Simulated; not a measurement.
# Zr3O: a frozen normal mode, part 2 of 2

The task, for Zr3O: freeze in mode 23 at growing amplitude.

DFT PBEsol, scalar-relativistic, plane waves, PAW. The steps go on from the part before.

### 8 At x = 0.263 Å

The COD entry's cell or inner coordinates are ideal or old and differ from later refinements, so a difference from it is no clean test against experiment.

The input, input.yaml:

```yaml
crystal:
  lattice:
    - [5.5833920356, 0.0, 0.0]
    - [-2.7916960178, 4.8353593421, 0.0]
    - [0.0, 0.0, 5.1559330596]
  atoms:
    - { symbol: Zr, position: [0.3404101621, 0.0020377508, -0.0018606183] }
    - { symbol: Zr, position: [0.3411479243, 0.3401290489, 0.5009303091] }
    - { symbol: Zr, position: [0.0010188754, 0.3386535245, 0.0009303091] }
    - { symbol: Zr, position: [0.6595898379, -0.0020377508, 0.4981393817] }
    - { symbol: Zr, position: [0.6588520757, 0.6598709511, 0.0009303091] }
    - { symbol: Zr, position: [-0.0010188754, 0.6613464755, 0.5009303091] }
    - { symbol: O, position: [0.3803477644, 0.6666666667, 0.25] }
    - { symbol: O, position: [0.6196522356, 0.3333333333, 0.75] }
basis:
  ecutwfc: 420
kpoints:
  mp_grid: { grid: [12, 12, 8] }
hamiltonian:
  xc: pbesol
scf:
  occupations: { method: gaussian, width: 0.15 }
output:
  forces: true
  stress: true
  eigenvalues: true
  write_density: true
  write_potential: true
  elf: true
  volumetric_format: npy
```

Run with:

```bash
$ dft run input.yaml --threads 2 --pin off --max-ram 5120MiB --backend cpu --events-out ev --progress --plain --runs-dir out
```

The log of the run:

```text
Warning: RAYON_NUM_THREADS=2 ignored (pool sized by the plan → 2); use --threads N
Engine: dft, x86_64-unknown-linux-gnu
Pseudopotentials: kind: paw
Pseudopotential: Zr, paw, valence charge 12, recommended cutoff 420 eV (normal), Zr.paw
Pseudopotential: O, paw, valence charge 6, recommended cutoff 420 eV (normal), O.paw
Functional definition: PBEsol
  exchange = pbesol_x
  correlation = pbesol_c
Crystal: 8 atoms, lattice volume = 139.198 Å³
Basis set: ecut = 420 eV, 2765 PW (Γ), exchange–correlation on 80×80×72 points (8 copies of the dense FFT grid, shifted against one another)
Bands: 51, of which v1, the nominal top of the filled ones, is band 42 counted from 1 (41 counted from 0)
Symmetry: 2 space group operations
Space group: P21 (ITA 4), of the structure as read, at distance tolerance 5.2e-5 Å
k-points: 370 of 1152 (time reversal used)
Non-local potential: Zr, projectors of the file, l = 0: 3, l = 1: 2, l = 2: 2, l = 3: 2
Non-local potential: O, projectors of the file, l = 0: 2, l = 1: 2, l = 2: 1
PAW form: soft (Blöchl's): semilocal exchange-correlation on the pseudo side does not see the compensation charge
PAW frozen core: Zr, regenerated for the run's functional, and the local potential with it (the file was generated under x = pbe(κ = 0.804, μ = 0.2195149727645171), c = pbe(β = 0.06672455060314922))
PAW frozen core: O, regenerated for the run's functional, and the local potential with it (the file was generated under x = pbe(κ = 0.804, μ = 0.2195149727645171), c = pbe(β = 0.06672455060314922))
PAW one-centre angular grid: Zr, 590 points (default); XC on 64 Gauss nodes
PAW one-centre angular grid: O, 110 points (default); XC on 64 Gauss nodes
Initial density: superposition of atomic densities (neutral atoms: chi_scale 0, normalization atom), corrected by the library's trained network
Initial wavefunctions: pseudopotential atomic-orbital guess
Functional: x = pbesol(κ = 0.804, μ = 0.12345679012345678), c = pbesol(β = 0.046)
SCF iter   1: F=—  HF=-25899.384283 eV  |F-HF|=—  |Δ(HF+E_count)|=         —  Δρ=7.20e-3  dr2=6.98e-2  ethr=1.77e-3  ⟨swp⟩=5.6  Hψ=73676  notcnv=0
preconditioner: auto → Kerker (q_TF=auto, 2.508 Å⁻¹)  [metal: Δε(μ)=0.005 eV  Ē_g=4.997 eV  σ=0.150 eV  W_gap=0.02  n_scr=28 (ndim 8)  ℏωp=17.8 eV  f_vac=0.000  D(μ)=5.38/eV (n_scr^D=46)]
SCF iter   2: F=—  HF=-25899.374416 eV  |F-HF|=—  |Δ(HF+E_count)|=   9.87e-3  Δρ=3.78e-3  dr2=2.80e-2  ethr=8.32e-5  ⟨swp⟩=1.3  Hψ=24430  notcnv=0
SCF iter   3: F=—  HF=-25899.369183 eV  |F-HF|=—  |Δ(HF+E_count)|=   5.23e-3  Δρ=2.09e-3  dr2=5.37e-3  ethr=3.34e-5  ⟨swp⟩=2.0  Hψ=24158  notcnv=0
SCF iter   4: F=—  HF=-25899.367897 eV  |F-HF|=—  |Δ(HF+E_count)|=   1.29e-3  Δρ=3.96e-4  dr2=3.57e-4  ethr=6.39e-6  ⟨swp⟩=2.0  Hψ=24788  notcnv=0
SCF iter   5: F=—  HF=-25899.367810 eV  |F-HF|=—  |Δ(HF+E_count)|=   8.65e-5  Δρ=9.43e-5  dr2=1.61e-5  ethr=4.25e-7  ⟨swp⟩=2.4  Hψ=28253  notcnv=0
SCF iter   6: F=—  HF=-25899.367761 eV  |F-HF|=—  |Δ(HF+E_count)|=   4.94e-5  Δρ=3.33e-5  dr2=2.92e-6  ethr=1.92e-8  ⟨swp⟩=2.0  Hψ=27985  notcnv=0
SCF iter   7: F=—  HF=-25899.367760 eV  |F-HF|=—  |Δ(HF+E_count)|=   3.86e-7  Δρ=1.28e-5  dr2=4.25e-7  ethr=3.48e-9  ⟨swp⟩=2.0  Hψ=22264  notcnv=0
SCF iter   8: F=-25899.367760 eV  HF=-25899.367760 eV  |F-HF|=1.24e-8  |Δ(HF+E_count)|=   7.64e-8  Δρ=3.15e-6  dr2=2.15e-8  ethr=1.19e-10  ⟨swp⟩=13.5  Hψ=116150  notcnv=0
SCF 1 converged in 8 iterations: F = -25899.367760 eV  dr2 = 2.15e-8
SCF converged after 8 iterations
Free energy (F): -25899.367760 eV
Harris-Foulkes:  -25899.367760 eV  (|F-HF|=1.24e-8)
Internal energy: -25899.306422 eV  (E = F + TS)
E sigma→0 (E₀):  -25899.337091 eV
Entropy (-TS):   -0.061338 eV (-7.667 meV/atom)
Fermi energy:    15.127586 eV
--- Per-component energies (eV) ---
  E_band       = -467.132658
  E_kinetic    = 2362.632612
  E_local      = -4314.635677  (includes V_loc(G=0)·N_el)
  E_nonlocal   = 585.367084
  E_hartree    = 1398.563286
  E_xc         = -1113.935917
  E_vxc        = -1336.449833  (∫ρ·V_xc dr)
  E_paw        = -17705.613835  (= ΣΔE_a)
  E_vpaw       = -561.177762  (= ΣTr[D̂ρ^β])
  E_aug_tail   = 0.005045  (compensation charges beyond the density's cutoff)
  E_ewald      = -7112.753918
  E_core_change = 1.064898  (= ΣΔE_core)
  E_smearing   = -0.061338  (= −TS)
  E_closure    = 0.000000  (closes the sum)
  Σ components = -25899.367760   (vs F -25899.367760, Δ=0.00e0)
--- Forces (eV/Å), atoms counted from 1 ---
  atom   1  Zr    -0.10402140    -0.64880864     0.62252830
  atom   2  Zr    -1.04719441    -0.38540240    -0.77687990
  atom   3  Zr    -0.19239169     0.06954685    -0.09930307
  atom   4  Zr     0.10402140     0.64880864     0.62252830
  atom   5  Zr     1.04719441     0.38540240    -0.77687990
  atom   6  Zr     0.19239169    -0.06954685    -0.09930307
  atom   7  O     -3.07156399     0.16884425     0.25365942
  atom   8  O      3.07156399    -0.16884425     0.25365942
  max |Σ_I F_I| component: 9.51e-6 eV/Å
--- Stress (GPa, compression-positive) ---
        3.695694      -1.570233      -0.000000
       -1.570233       2.272343       0.000000
       -0.000000       0.000000       4.282591
  P = ⅓ Tr σ = 3.4169 GPa (34.169 kbar)
--- Band table (eV; the first three rows and the last of 370) ---
  k-point 0: bands = ["-33.5882", "-33.4412", "-33.4196", "-33.3884", "-33.3724", "-33.3483", "-12.9390", "-12.0041", "-11.9439", "-11.8217", "-11.8098", "-11.7971", "-11.7921", "-11.7334", "-11.5711", "-11.5583", "-11.5125", "-11.4965", "-11.4728", "-11.2622", "-11.2298", "-11.1277", "-11.1097", "-11.1065", "-5.5152", "-4.3527", "7.6430", "7.9267", "8.1424", "8.3289", "8.4450", "8.8185", "10.4514", "13.3663", "13.5120", "13.6625", "13.6823", "13.9659", "14.0052", "14.3463", "15.3094", "15.7366", "15.7846", "15.8317", "15.9653", "16.1773", "16.4773", "16.5381", "16.8866", "16.9006", "17.6113"]
  k-point 1: bands = ["-33.5821", "-33.4451", "-33.4189", "-33.3906", "-33.3717", "-33.3499", "-12.9018", "-12.0541", "-11.9392", "-11.9187", "-11.8579", "-11.7562", "-11.7334", "-11.7174", "-11.6461", "-11.5549", "-11.4879", "-11.4466", "-11.4094", "-11.2563", "-11.2223", "-11.1492", "-11.1323", "-11.1132", "-5.4620", "-4.3904", "7.6614", "7.8153", "7.9626", "8.4508", "8.5468", "8.7951", "10.6196", "13.3392", "13.5875", "13.6966", "13.7081", "13.9845", "14.0607", "14.4297", "15.2407", "15.5705", "15.6779", "15.7183", "15.7990", "16.1130", "16.5222", "16.7086", "16.9905", "17.0763", "17.6743"]
  k-point 2: bands = ["-33.5645", "-33.4578", "-33.4167", "-33.3963", "-33.3697", "-33.3538", "-12.7964", "-12.1713", "-12.0311", "-11.9082", "-11.8540", "-11.7827", "-11.7821", "-11.7630", "-11.5572", "-11.5258", "-11.5040", "-11.3431", "-11.3286", "-11.2802", "-11.2245", "-11.1979", "-11.1448", "-11.1225", "-5.3158", "-4.4998", "7.5932", "7.7121", "7.7823", "8.4729", "8.6444", "8.8679", "11.0698", "13.2603", "13.6762", "13.8089", "13.8212", "13.9670", "14.2919", "14.6279", "15.0683", "15.3170", "15.4618", "15.5162", "15.5530", "15.7995", "16.5468", "17.0558", "17.0569", "17.3101", "17.5413"]
  k-point 369: bands = ["-33.4743", "-33.4743", "-33.4224", "-33.4224", "-33.3837", "-33.3837", "-12.5762", "-12.5762", "-11.9693", "-11.9693", "-11.8163", "-11.8163", "-11.6175", "-11.6175", "-11.4846", "-11.4846", "-11.3607", "-11.3607", "-11.3380", "-11.3380", "-11.2540", "-11.2540", "-11.2456", "-11.2456", "-4.9080", "-4.9080", "7.9902", "7.9902", "8.1955", "8.1955", "8.3516", "8.3516", "12.6349", "12.6349", "13.0437", "13.0437", "14.0733", "14.0733", "14.2300", "14.2300", "14.5839", "14.5839", "15.3916", "15.3916", "16.1369", "16.1369", "16.7956", "16.7956", "17.0704", "17.0704", "18.1359"]
```

Run time: 77 s. Hardware: 2 threads of Intel Xeon 6975P-C (Granite Rapids), shared host; peak memory 1.8 GiB.

Density in a lattice plane of the grid's cell (edges 5.58 and 5.16 Å, at 0.333 of the third edge), which holds Zr and O.

Values in e/Å³, 12 rows by 12 columns:
```
3.94 2.60 0.56 0.21 0.18 0.19 0.30 0.59 0.54 0.26 0.56 2.75
1.22 0.66 0.24 0.18 0.17 0.23 0.82 3.25 2.87 0.64 0.26 0.68
0.26 0.21 0.18 0.21 0.24 0.32 1.43 6.32 5.60 1.01 0.23 0.20
0.19 0.19 0.25 0.67 1.20 0.80 0.99 3.31 2.86 0.64 0.20 0.17
0.19 0.21 0.52 2.60 3.95 2.87 0.74 0.63 0.54 0.26 0.17 0.18
0.20 0.22 0.81 3.78 3.12 3.82 0.91 0.22 0.17 0.15 0.17 0.20
0.19 0.19 0.50 2.60 3.91 2.79 0.57 0.17 0.14 0.15 0.18 0.20
0.19 0.17 0.21 0.61 1.15 0.72 0.24 0.15 0.14 0.15 0.17 0.19
0.26 0.20 0.15 0.18 0.24 0.22 0.17 0.15 0.14 0.15 0.17 0.22
1.27 0.67 0.21 0.16 0.18 0.18 0.17 0.15 0.14 0.15 0.24 0.72
3.97 2.62 0.52 0.19 0.19 0.19 0.17 0.15 0.14 0.16 0.60 2.77
2.93 3.68 0.87 0.22 0.20 0.19 0.18 0.19 0.17 0.17 0.95 3.82
```
Columns run along the first of these edges and rows up along the second, over one cell in 12 and 12 even steps from the bottom left corner. Atoms in the plane (fractional): Zr at (0.34, 0.50), Zr at (0.00, 0.00), O at (0.62, 0.75).

ELF in the same plane.

Ten even steps from ' ' (0.03) to '@' (0.81):
```
++##@@%%==::==####++--....--==++==--..  ==%%@@##
@@@@%%++::::++##**==::::==##@@@@@@##--  ..++@@@@
##**==::..--++++==--::==%%@@@@@@@@@@##--  ..==##
--::::..::------::..::**@@@@**++##@@@@++......::
======--::::::::::....==@@@@**++##@@@@**::::::--
####++--::::==**##++--::**@@@@@@@@@@%%==::--==**
%%%%++::::++%%@@@@@@%%==::++%%@@@@##==::..--++##
%%##==::==%%@@##++##@@%%--..--++==--......--++##
%%##==::++@@@@==  --%%@@++..............::--++##
%%##==::==%%@@##++##@@@@==....::::::::::--==**%%
%%##==..::++@@@@@@@@@@**::..::--====--====++##%%
##**==..  ..==**##**++::::::==++****++++++**####
==--::....  ....::::::::--==**######****++======
--::........::::----====++++**######**==--::::::
####==..  ..--++********++++++******==::..::==**
@@@@%%++....--**%%##**++==----======::..::**%%@@
++##@@%%==::==##%%##++--::::::::::::....++%%@@**
  --%%@@++::==##%%**==::............  ..**@@%%--
```
Columns run along the first of these edges and rows up along the second, over one cell in 24 and 18 even steps from the bottom left corner. Atoms in the plane (fractional): Zr at (0.34, 0.50), Zr at (0.00, 0.00), O at (0.62, 0.75).

Both are smooth fields of the valence electrons: close to the nuclei they are not physical.

The highest ELF values outside the cores: 0.82 in the shell around O, 0.6 Å from O; 0.75 between the atoms, 1.9 Å from Zr.

### 9 The scan collected

Collected from the runs (energy zero: the undisturbed cell):

| x (Å) | ΔE (meV/cell) | force along the mode (eV/Å) | pressure (GPa) |
| --- | --- | --- | --- |
| -0.300 | 1083.8 | 7.299 | 4.4 |
| -0.150 | 269.0 | 3.594 | 1.1 |
| 0.000 | 0.0 | 0.000 | 0.0 |
| 0.075 | 67.1 | -1.791 | 0.3 |
| 0.225 | 607.0 | -5.424 | 2.5 |
| 0.263 | 827.8 | -6.355 | 3.4 |

Not run, since symmetry makes them alike: 0.300 repeats -0.300, -0.225 repeats 0.225, 0.150 repeats -0.150, -0.075 repeats 0.075. Energy, pressure and gap are the same there.

### 10 Outcome

What follows sums up all 2 parts.

| quantity | value |
| --- | --- |
| harmonic wavenumber of the mode | 443 cm⁻¹ |
| the same from the force at an amplitude of 0.075 Å | 444 cm⁻¹ |

The force at the smallest amplitude gives 444 cm⁻¹ against 443 cm⁻¹ from the phonon run, so the curve is close to a parabola there. No sampled point lies below the undisturbed cell.
